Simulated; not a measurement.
# CdTe: response to strain, part 2 of 2

CdTe is deformed so: zz strain of -3 %. What stress and forces result, by LAPW, PAW and all-electron datasets made for the crystal?

DFT PBEsol; a Materials Project cell. «Crystal datasets» are all-electron PAW datasets made for this crystal. Earlier steps stand in the parts before.

**4. Frozen-core PAW**

Contents of input.yaml:

```yaml
crystal:
  lattice:
    - [4.6246684451, 0.0, 0.0]
    - [-2.3123342226, 4.0050803575, 0.0]
    - [0.0, 0.0, 10.18497672]
  atoms:
    - { symbol: Cd, position: [0.0, 0.493627, 0.6666666667] }
    - { symbol: Cd, position: [0.506373, 0.506373, 0.0] }
    - { symbol: Cd, position: [0.493627, 0.0, 0.3333333333] }
    - { symbol: Te, position: [0.0, 0.497123, 0.1666666667] }
    - { symbol: Te, position: [0.502877, 0.502877, 0.5] }
    - { symbol: Te, position: [0.497123, 0.0, 0.8333333333] }
kpoints:
  mp_grid: { grid: [9, 9, 4] }
scf:
  occupations: { method: fermi_dirac, width: 0.03 }
hamiltonian:
  xc: pbesol
  pseudopotentials: { kind: paw }
output:
  forces: true
  stress: true
  eigenvalues: true
  efg: { contact_densities: true }
```

Started as:

```console
dft run input.yaml --threads 2 --pin off --max-ram 8192MiB --backend cpu --events-out ev --progress --plain --runs-dir out
```

The program printed:

```text
Cd, Te: output.efg is read without spin–orbit coupling, which moves field gradients at and beside such atoms by some per cent and up to a factor of two; PAW files take it under magnetization.noncollinear and magnetization.spin_orbit
Engine: dft
Pseudopotentials: kind: paw
Pseudopotential: Cd, paw, valence charge 20, recommended cutoff 420 eV (normal)
Pseudopotential: Te, paw, valence charge 16, recommended cutoff 420 eV (normal)
Functional definition: PBEsol
  exchange = pbesol_x
  correlation = pbesol_c
Crystal: 6 atoms, lattice volume = 188.648 Å³
Basis set: ecut = 420 eV, 3725 PW (Γ), exchange–correlation on 64×64×144 points (8 copies of the dense FFT grid, shifted against one another)
Bands: 65, of which v1, the nominal top of the filled ones, is band 54 counted from 1 (53 counted from 0)
Symmetry: 6 space group operations
Space group: P3121 (ITA 152), of the structure as read, at distance tolerance 5.7e-5 Å
k-points: 43 of 324 (time reversal used)
Non-local potential: Cd, projectors of the file, l = 0: 3, l = 1: 2, l = 2: 2, l = 3: 1
Non-local potential: Te, projectors of the file, l = 0: 2, l = 1: 2, l = 2: 2, l = 3: 2
PAW form: soft (Blöchl's): semilocal exchange-correlation on the pseudo side does not see the compensation charge
PAW frozen core: Cd, regenerated for the run's functional, and the local potential with it (the file was generated under x = pbe(κ = 0.804, μ = 0.2195149727645171), c = pbe(β = 0.06672455060314922))
PAW frozen core: Te, regenerated for the run's functional, and the local potential with it (the file was generated under x = pbe(κ = 0.804, μ = 0.2195149727645171), c = pbe(β = 0.06672455060314922))
PAW one-centre angular grid: Cd, 590 points (default); XC on 64 Gauss nodes
PAW one-centre angular grid: Te, 590 points (default); XC on 64 Gauss nodes
Initial density: superposition of atomic densities (neutral atoms: chi_scale 0, normalization atom), corrected by the library's trained network
Initial wavefunctions: pseudopotential atomic-orbital guess
Functional: x = pbesol(κ = 0.804, μ = 0.12345679012345678), c = pbesol(β = 0.046)
SCF iter   1: F=—  HF=-45258.512560 eV  |F-HF|=—  |Δ(HF+E_count)|=         —  Δρ=3.88e-3  dr2=3.25e-2  ethr=1.77e-3  ⟨swp⟩=7.1  Hψ=10725  notcnv=0  defer=34
preconditioner: auto → Resta (q_TF=auto, 2.486 Å⁻¹)  ε∞=4.3  [insulator: Δε(μ)=0.781 eV  Ē_g=10.961 eV  σ=0.030 eV  W_gap=0.67  n_scr=50 (ndim 8)  ℏωp=19.9 eV  f_vac=0.054  D(μ)=0.17/eV (n_scr^D=0)  ε∞_Penn≈4.3]
SCF iter   2: F=—  HF=-45258.503152 eV  |F-HF|=—  |Δ(HF+E_count)|=   9.41e-3  Δρ=1.58e-3  dr2=7.31e-3  ethr=3.01e-5  ⟨swp⟩=2.0  Hψ=4664  notcnv=0  defer=195
SCF iter   3: F=—  HF=-45258.501762 eV  |F-HF|=—  |Δ(HF+E_count)|=   1.39e-3  Δρ=3.81e-4  dr2=3.44e-4  ethr=6.77e-6  ⟨swp⟩=2.0  Hψ=3746  notcnv=0  defer=109
automatic band count: iteration 3 solves 63 bands in place of 65: the levels show a gap, and the empty bands left out lie too high to hold charge; the band table lists the bands solved (type scf.n_extra_bands for more)
SCF iter   4: F=—  HF=-45258.501816 eV  |F-HF|=—  |Δ(HF+E_count)|=   5.45e-5  Δρ=1.49e-4  dr2=5.10e-5  ethr=3.18e-7  ⟨swp⟩=2.2  Hψ=4459  notcnv=0  defer=109
SCF iter   5: F=—  HF=-45258.501995 eV  |F-HF|=—  |Δ(HF+E_count)|=   1.79e-4  Δρ=4.72e-5  dr2=4.70e-6  ethr=4.72e-8  ⟨swp⟩=2.0  Hψ=3761  notcnv=0  defer=109
SCF iter   6: F=—  HF=-45258.501999 eV  |F-HF|=—  |Δ(HF+E_count)|=   4.05e-6  Δρ=1.42e-5  dr2=2.97e-7  ethr=4.36e-9  ⟨swp⟩=2.0  Hψ=3761  notcnv=0  defer=109
SCF iter   7: F=-45258.501999 eV  HF=-45258.501999 eV  |F-HF|=3.22e-9  |Δ(HF+E_count)|=   2.61e-8  Δρ=2.88e-6  dr2=1.44e-8  ethr=9.26e-11  ⟨swp⟩=10.4  Hψ=11364  notcnv=0
SCF 1 converged in 7 iterations: F = -45258.501999 eV  dr2 = 1.44e-8
SCF converged after 7 iterations
Free energy (F): -45258.501999 eV
Harris-Foulkes:  -45258.501999 eV  (|F-HF|=3.22e-9)
Internal energy: -45258.501468 eV  (E = F + TS)
E sigma→0 (E₀):  -45258.501734 eV
Entropy (-TS):   -0.000531 eV (-0.089 meV/atom)
Fermi energy:    8.628360 eV
--- Per-component energies (eV) ---
  E_band       = -2270.394586
  E_kinetic    = 2055.369393
  E_local      = -15068.191019  (includes V_loc(G=0)·N_el)
  E_nonlocal   = -813.586646
  E_hartree    = 7645.737951
  E_xc         = -894.704417
  E_vxc        = -973.319460  (∫ρ·V_xc dr)
  E_paw        = -25796.998976  (= ΣΔE_a)
  E_vpaw       = -2762.158523  (= ΣTr[D̂ρ^β])
  E_aug_tail   = -0.000428  (compensation charges beyond the density's cutoff)
  E_ewald      = -12388.277651
  E_core_change = 2.150325  (= ΣΔE_core)
  E_smearing   = -0.000531  (= −TS)
  E_closure    = 0.000000  (closes the sum)
  Σ components = -45258.501999   (vs F -45258.501999, Δ=0.00e0)
--- Forces (eV/Å), atoms counted from 1 ---
  atom   1  Cd    -0.00218819     0.00379005     0.00000000
  atom   2  Cd    -0.00218819    -0.00379005    -0.00000000
  atom   3  Cd     0.00437637     0.00000000    -0.00000000
  atom   4  Te    -0.00233450     0.00404348     0.00000000
  atom   5  Te    -0.00233450    -0.00404348    -0.00000000
  atom   6  Te     0.00466900     0.00000000    -0.00000000
  max |Σ_I F_I| component: 1.27e-17 eV/Å
--- Stress (GPa, compression-positive) ---
       -1.697312       0.000000      -0.000000
        0.000000      -1.697312      -0.000000
       -0.000000      -0.000000      -1.066192
  P = ⅓ Tr σ = -1.4869 GPa (-14.869 kbar)
--- PAW observables at the nuclei: V_zz in 10²¹ V/m², potentials from the cell's mean, atoms counted from 1 ---
  atom   1  Cd V_zz =    +6.479112   η = 0.6976   by run symmetry: allowed
            electrostatic potential = -7705.221230 V   contact ρ = 1034394.784211 e/Å³
  atom   2  Cd V_zz =    +6.479112   η = 0.6976   by run symmetry: allowed
            electrostatic potential = -7705.221230 V   contact ρ = 1034394.784211 e/Å³
  atom   3  Cd V_zz =    +6.479112   η = 0.6976   by run symmetry: allowed
            electrostatic potential = -7705.221230 V   contact ρ = 1034394.784209 e/Å³
  atom   4  Te V_zz =   -12.326023   η = 0.9321   by run symmetry: allowed
            electrostatic potential = -8647.318198 V   contact ρ = 1466648.821816 e/Å³
  atom   5  Te V_zz =   -12.326023   η = 0.9321   by run symmetry: allowed
            electrostatic potential = -8647.318198 V   contact ρ = 1466648.821816 e/Å³
  atom   6  Te V_zz =   -12.326023   η = 0.9321   by run symmetry: allowed
            electrostatic potential = -8647.318198 V   contact ρ = 1466648.821820 e/Å³
--- Band table (eV; the first three rows and the last of 43) ---
  k-point 0: bands = ["-93.6778", "-93.6778", "-93.6778", "-54.7766", "-54.7766", "-54.7765", "-54.7694", "-54.7694", "-54.7691", "-54.7652", "-54.7651", "-54.7651", "-27.6752", "-27.6752", "-27.6734", "-27.6692", "-27.6692", "-27.6692", "-27.6411", "-27.6411", "-27.6408", "-27.6166", "-27.6156", "-27.6156", "-27.6107", "-27.6096", "-27.6096", "-2.9904", "-2.3239", "-2.3239", "0.0261", "0.0261", "0.1922", "0.1922", "0.1944", "0.2564", "0.2621", "0.2970", "0.2970", "0.3054", "0.3209", "0.3209", "0.3712", "0.4776", "0.4776", "4.6645", "4.6645", "6.4868", "7.8420", "7.8420", "7.8735", "7.8735", "8.0657", "8.4842", "8.6052", "10.8109", "10.8109", "12.3920", "12.3920", "13.1738", "13.1738", "14.2738", "14.6718"]
  k-point 1: bands = ["-93.6778", "-93.6778", "-93.6777", "-54.7766", "-54.7766", "-54.7765", "-54.7695", "-54.7693", "-54.7692", "-54.7652", "-54.7651", "-54.7651", "-27.6756", "-27.6746", "-27.6735", "-27.6692", "-27.6692", "-27.6692", "-27.6411", "-27.6410", "-27.6408", "-27.6165", "-27.6159", "-27.6154", "-27.6106", "-27.6100", "-27.6094", "-2.9377", "-2.5670", "-2.1289", "-0.0240", "0.0979", "0.1681", "0.1959", "0.2082", "0.2337", "0.2656", "0.2860", "0.2944", "0.3028", "0.3048", "0.3490", "0.3772", "0.4269", "0.5473", "4.0470", "5.5243", "6.5944", "7.3573", "7.5367", "7.8250", "7.8898", "8.0375", "8.3075", "9.4621", "10.6363", "10.8551", "11.9657", "12.9622", "13.0646", "13.7615", "13.9582", "14.2869"]
  k-point 2: bands = ["-93.6778", "-93.6778", "-93.6777", "-54.7766", "-54.7765", "-54.7765", "-54.7695", "-54.7692", "-54.7692", "-54.7651", "-54.7651", "-54.7651", "-27.6758", "-27.6740", "-27.6740", "-27.6692", "-27.6692", "-27.6692", "-27.6412", "-27.6409", "-27.6409", "-27.6162", "-27.6162", "-27.6153", "-27.6103", "-27.6103", "-27.6093", "-2.7878", "-2.7878", "-2.0533", "-0.0418", "0.1574", "0.1743", "0.1743", "0.2027", "0.2027", "0.2744", "0.2744", "0.2949", "0.2949", "0.3075", "0.3589", "0.3956", "0.3956", "0.5857", "3.8152", "6.5090", "6.5090", "6.9026", "6.9026", "7.8227", "7.9645", "7.9645", "8.4826", "10.1935", "10.1935", "10.8625", "11.8190", "13.2065", "13.2570", "13.8580", "13.8580", "14.4815"]
  k-point 42: bands = ["-93.6778", "-93.6778", "-93.6778", "-54.7766", "-54.7766", "-54.7766", "-54.7694", "-54.7694", "-54.7692", "-54.7652", "-54.7651", "-54.7651", "-27.6753", "-27.6753", "-27.6739", "-27.6689", "-27.6689", "-27.6687", "-27.6406", "-27.6406", "-27.6406", "-27.6164", "-27.6159", "-27.6159", "-27.6099", "-27.6095", "-27.6095", "-2.2710", "-2.2575", "-2.2575", "0.0543", "0.2205", "0.2205", "0.2365", "0.2365", "0.2428", "0.2694", "0.3262", "0.3262", "0.3455", "0.3455", "0.3606", "0.5968", "0.7766", "0.7766", "3.6589", "4.6767", "4.6767", "5.8417", "5.8417", "6.0314", "6.0314", "7.0437", "7.8906", "11.1525", "11.1525", "11.3012", "12.4873", "12.9042", "12.9042", "13.4761", "14.5731", "14.7657"]
```

Run time: 13 s. Hardware: 2 threads of Intel Xeon Platinum 8488C (Sapphire Rapids), shared host; peak memory 0.74 GiB.

In short: pressure -1.49 GPa; largest force 0.005 eV/Å; Vzz Cd1 6.48 (η = 0.70), Te4 -12.33 (η = 0.93) (10²¹ V/m²).

**5. Datasets made for this crystal**

input.yaml, as its differences from that of step 4:

```diff
@@ -18,3 +18,3 @@
   xc: pbesol
-  pseudopotentials: { kind: paw }
+  pseudopotentials: { kind: all_electron, datasets: crystal }
 output:
```

Started as:

```console
dft run input.yaml --threads 2 --pin off --max-ram 8192MiB --backend cpu --events-out ev --progress --plain --runs-dir out
```

The program printed:

```text
hamiltonian.pseudopotentials.datasets: crystal makes datasets for this crystal and solves the spheres of its atoms anew in each pass: cutoff 240.0 eV, the density's 960.0 eV; for an error of 0.50 meV an atom under PBE, 3.0 meV for the cell; an energy difference from a run of another recipe may be off by several times the error for the cell, under r2SCAN by more, where some 0.1 meV an atom stays at smaller errors; Cd in spheres of 1.376 Å, 12 of its electrons in bands, 8 on its site; Te in spheres of 1.376 Å, 6 of its electrons in bands, 10 on its site; only band paths and densities of states list, in semicore columns, the levels of the semicore shells that are solved separately: 4s of Cd, 4p of Cd, 4d of Te
Cd, Te: output.efg is read without spin–orbit coupling, which moves field gradients at and beside such atoms by some per cent and up to a factor of two; PAW files take it under magnetization.noncollinear and magnetization.spin_orbit
[... 2 set-up lines as earlier in the session ...]
Pseudopotential: Cd, paw, valence charge 20, recommended cutoff 240 eV (normal), Koelling and Harmon's equation, gaussian nucleus
Pseudopotential: Te, paw, valence charge 16, recommended cutoff 240 eV (normal), Koelling and Harmon's equation, gaussian nucleus
[... 3 set-up lines as earlier in the session ...]
Crystal: 6 atoms, lattice volume = 188.648 Å³
Basis set: ecut = 240 eV, 1579 PW (Γ), exchange–correlation on 48×48×108 points (8 copies of the dense FFT grid, shifted against one another)
Bands: 33, of which v1, the nominal top of the filled ones, is band 27 counted from 1 (26 counted from 0)
[... 2 set-up lines as earlier in the session ...]
k-points: 43 of 324 (time reversal used)
Non-local potential: Cd, projectors of the file, l = 0: 1, l = 1: 1, l = 2: 2
Non-local potential: Te, projectors of the file, l = 0: 1, l = 1: 1
[... 1 set-up line as earlier in the session ...]
PAW one-centre angular grid: Cd, 590 points (default); XC on its mesh's 1869 points in the sphere
PAW one-centre angular grid: Te, 110 points (default); XC on its mesh's 1857 points in the sphere
Initial density: superposition of atomic densities (neutral atoms: chi_scale 0, normalization atom)
[... 2 set-up lines as earlier in the session ...]
iter 1 solved again at ethr=4.46e-3 eV; its pass at ethr=1.00e-1 eV (dr2=2.41e0 eV) is discarded
SCF iter   1: F=—  HF=-1010915.593542 eV  |F-HF|=—  |Δ(HF+E_count)|=         —  Δρ=2.38e-2  dr2=2.33e0  ethr=4.46e-3  ⟨swp⟩=4.9  Hψ=7641  notcnv=0
preconditioner: auto → Resta (q_TF=auto, 2.215 Å⁻¹)  ε∞=5.7  [insulator: Δε(μ)=0.305 eV  Ē_g=9.167 eV  σ=0.030 eV  W_gap=0.98  n_scr=36 (ndim 8)  ℏωp=19.9 eV  f_vac=0.000  D(μ)=0.01/eV (n_scr^D=0)  ε∞_Penn≈5.7]
SCF iter   2: F=—  HF=-1010914.949165 eV  |F-HF|=—  |Δ(HF+E_count)|=   6.44e-1  Δρ=1.20e-2  dr2=4.68e-1  ethr=4.31e-3  ⟨swp⟩=3.0  Hψ=3012  notcnv=0  defer=1
iter 3 solved again at ethr=7.00e-5 eV; its pass at ethr=8.67e-4 eV (dr2=3.78e-2 eV) is discarded
SCF iter   3: F=—  HF=-1010914.821234 eV  |F-HF|=—  |Δ(HF+E_count)|=   1.28e-1  Δρ=3.93e-3  dr2=3.62e-2  ethr=7.00e-5  ⟨swp⟩=2.4  Hψ=6529  notcnv=0  defer=4
SCF iter   4: F=—  HF=-1010914.812013 eV  |F-HF|=—  |Δ(HF+E_count)|=   9.22e-3  Δρ=1.75e-3  dr2=3.86e-3  ethr=6.71e-5  ⟨swp⟩=3.2  Hψ=3621  notcnv=0  defer=8
SCF iter   5: F=—  HF=-1010914.817751 eV  |F-HF|=—  |Δ(HF+E_count)|=   5.74e-3  Δρ=6.54e-4  dr2=6.10e-4  ethr=7.15e-6  ⟨swp⟩=3.0  Hψ=2741  notcnv=0  defer=1
SCF iter   6: F=—  HF=-1010914.817813 eV  |F-HF|=—  |Δ(HF+E_count)|=   6.19e-5  Δρ=2.91e-4  dr2=1.35e-4  ethr=1.13e-6  ⟨swp⟩=2.0  Hψ=2985  notcnv=0  defer=1
SCF iter   7: F=—  HF=-1010914.817812 eV  |F-HF|=—  |Δ(HF+E_count)|=   1.11e-6  Δρ=3.23e-5  dr2=1.61e-6  ethr=2.50e-7  ⟨swp⟩=3.0  Hψ=2755  notcnv=0
SCF iter   8: F=—  HF=-1010914.817817 eV  |F-HF|=—  |Δ(HF+E_count)|=   5.66e-6  Δρ=1.40e-5  dr2=4.08e-7  ethr=2.99e-9  ⟨swp⟩=3.5  Hψ=3647  notcnv=0
SCF iter   9: F=-1010914.817817 eV  HF=-1010914.817817 eV  |F-HF|=5.36e-9  |Δ(HF+E_count)|=   1.20e-8  Δρ=1.97e-6  dr2=1.22e-8  ethr=7.56e-10  ⟨swp⟩=3.0  Hψ=3352  notcnv=0
SCF 1 converged in 9 iterations: F = -1010914.817818 eV  dr2 = 1.22e-8
  Residual-converged pass: ⟨swp⟩=3.9  Hψ=3171  notcnv=0  max |occ|·‖R‖ = 6.6e-6 eV (tolerance 6.7e-6 eV)  dr2=1.18e-8  dr2_onsite=3.89e-9  max |Δocc| = 8.7e-11
SCF converged after 9 iterations
Free energy (F): -1010914.817818 eV
Harris-Foulkes:  -1010914.817818 eV  (|F-HF|=5.36e-9)
Internal energy: -1010914.817287 eV  (E = F + TS)
E sigma→0 (E₀):  -1010914.817552 eV
Entropy (-TS):   -0.000532 eV (-0.089 meV/atom)
Past the cutoff: the bands carry plane waves up to 1.75 times it, of which those up to 1.5 times it add -0.000310 eV an atom, each by itself; the spheres take 0.000464 eV an atom off the energy for waves past 1.75 times it
By the cutoff:   a pressure is off by up to 0.007 GPa (1.2 times the spheres' own share and the shells' term, over an atom's volume, and 0.004 GPa: a bound that held against runs at twice the plane waves)
Past the cutoffs: a stress includes 0.0015 GPa for waves and charges beyond them, in addition to the slope of what the spheres take
In the spheres:  the bands' charges fall short by 4.5e-6 e at most (sound up to 1e-3), those of shells solved beside the bands by 3.6e-7 e (sound up to 5e-4)
Fermi energy:    10.105069 eV
--- Per-component energies (eV) ---
  The terms above E_closure are by the made datasets' own strengths, without shells solved beside the bands.
--- Forces (eV/Å), atoms counted from 1 ---
  atom   1  Cd    -0.00217508     0.00376736     0.00000000
  atom   2  Cd    -0.00217508    -0.00376736    -0.00000000
  atom   3  Cd     0.00435017     0.00000000    -0.00000000
  atom   4  Te    -0.00230379     0.00399029     0.00000000
  atom   5  Te    -0.00230379    -0.00399029    -0.00000000
  atom   6  Te     0.00460759     0.00000000    -0.00000000
  max |Σ_I F_I| component: 1.39e-17 eV/Å
--- Stress (GPa, compression-positive) ---
       -1.687936       0.000000      -0.000000
        0.000000      -1.687936      -0.000000
       -0.000000      -0.000000      -1.056059
  P = ⅓ Tr σ = -1.4773 GPa (-14.773 kbar)
  It holds what live shells' own plane waves past their cutoff add
--- PAW observables at the nuclei: V_zz in 10²¹ V/m², potentials from the cell's mean, atoms counted from 1 ---
  atom   1  Cd V_zz =    +6.578991   η = 0.6978   by run symmetry: allowed
            electrostatic potential = -7703.256916 V   contact ρ = 1034365.053744 e/Å³
  atom   2  Cd V_zz =    +6.578991   η = 0.6978   by run symmetry: allowed
            electrostatic potential = -7703.256916 V   contact ρ = 1034365.053744 e/Å³
  atom   3  Cd V_zz =    +6.578991   η = 0.6978   by run symmetry: allowed
            electrostatic potential = -7703.256916 V   contact ρ = 1034365.053735 e/Å³
  atom   4  Te V_zz =   -12.170940   η = 0.9293   by run symmetry: allowed
            electrostatic potential = -8645.352178 V   contact ρ = 1466474.706783 e/Å³
  atom   5  Te V_zz =   -12.170940   η = 0.9293   by run symmetry: allowed
            electrostatic potential = -8645.352178 V   contact ρ = 1466474.706783 e/Å³
  atom   6  Te V_zz =   -12.170940   η = 0.9293   by run symmetry: allowed
            electrostatic potential = -8645.352178 V   contact ρ = 1466474.706771 e/Å³
--- Band table (eV; the first three rows and the last of 43) ---
  k-point 0: bands = ["-1.5135", "-0.8469", "-0.8469", "1.5002", "1.5002", "1.6662", "1.6662", "1.6686", "1.7302", "1.7364", "1.7713", "1.7713", "1.7794", "1.7951", "1.7951", "1.8454", "1.9518", "1.9518", "6.1411", "6.1411", "7.9640", "9.3174", "9.3174", "9.3509", "9.3509", "9.5412", "9.9612", "10.0819", "12.2874", "12.2874"]
  k-point 1: bands = ["-1.4608", "-1.0900", "-0.6519", "1.4502", "1.5719", "1.6421", "1.6701", "1.6823", "1.7075", "1.7399", "1.7603", "1.7685", "1.7767", "1.7791", "1.8234", "1.8514", "1.9012", "2.0216", "5.5236", "7.0010", "8.0717", "8.8346", "9.0135", "9.3004", "9.3652", "9.5130", "9.7851", "10.9390", "12.1131", "12.3313"]
  k-point 2: bands = ["-1.3108", "-1.3108", "-0.5764", "1.4324", "1.6314", "1.6483", "1.6483", "1.6769", "1.6769", "1.7487", "1.7487", "1.7688", "1.7688", "1.7818", "1.8332", "1.8699", "1.8699", "2.0601", "5.2917", "7.9857", "7.9857", "8.3799", "8.3799", "9.2980", "9.4399", "9.4399", "9.9603", "11.6704", "11.6704", "12.3386"]
  k-point 42: bands = ["-0.7939", "-0.7806", "-0.7806", "1.5285", "1.6946", "1.6946", "1.7106", "1.7106", "1.7170", "1.7435", "1.8004", "1.8004", "1.8197", "1.8197", "1.8345", "2.0712", "2.2510", "2.2510", "5.1358", "6.1532", "6.1532", "7.3180", "7.3180", "7.5078", "7.5078", "8.5192", "9.3671", "12.6297", "12.6297", "12.7785"]
```

Wall time 24 s (2 threads of Intel Xeon Platinum 8488C (Sapphire Rapids), shared host); peak memory 1.2 GiB.

In short: pressure -1.48 GPa; largest force 0.005 eV/Å; Vzz Cd1 6.58 (η = 0.70), Te4 -12.17 (η = 0.93) (10²¹ V/m²).

**6. Stress and forces compared**

Stress (GPa, compression positive):

```csv
method,xx,yy,zz,yz,xz,xy
LAPW,-1.69,-1.69,-1.06,0.00,0.00,0.00
PAW,-1.70,-1.70,-1.07,0.00,0.00,0.00
crystal datasets,-1.69,-1.69,-1.06,0.00,0.00,0.00
```

Forces (eV/Å):

```csv
atom,LAPW x,LAPW y,LAPW z,PAW x,PAW y,PAW z,crystal datasets x,crystal datasets y,crystal datasets z
Cd1,-0.002,0.004,0.000,-0.002,0.004,0.000,-0.002,0.004,0.000
Cd2,-0.002,-0.004,0.000,-0.002,-0.004,0.000,-0.002,-0.004,0.000
Cd3,0.004,0.000,0.000,0.004,0.000,0.000,0.004,0.000,0.000
Te4,-0.002,0.004,0.000,-0.002,0.004,0.000,-0.002,0.004,0.000
Te5,-0.002,-0.004,0.000,-0.002,-0.004,0.000,-0.002,-0.004,0.000
Te6,0.005,0.000,0.000,0.005,0.000,0.000,0.005,0.000,0.000
```

```
          method  pressure (GPa)  largest force (eV/Å)  Vzz Cd1 (10²¹ V/m²)  Vzz Te4 (10²¹ V/m²)  SCF cycles, all passes
            LAPW           -1.48                 0.005                    –                    –                       9
             PAW           -1.49                 0.005                 6.48               -12.33                       7
crystal datasets           -1.48                 0.005                 6.58               -12.17                       9
```

**7. Outcome**

What follows sums up all 2 parts.

```
                                 quantity                                              value
                                 pressure  LAPW -1.48, PAW -1.49, crystal datasets -1.48 GPa
largest shear or deviatoric stress (LAPW)                                           0.42 GPa
```

**Reading.** The largest part of the stress beyond the pressure is 0.42 GPa in size, in the zz component; the atoms are carried along and not relaxed. No run of the undeformed cell stands beside it, so the pressure holds what the given cell had before the change. PAW: stress within 0.01 GPa of LAPW. Crystal datasets: stress within 0.01 GPa of LAPW. Spin-orbit coupling is left out, though the cell holds Te; in elements this heavy it can shift bands and gaps by tenths of an eV.
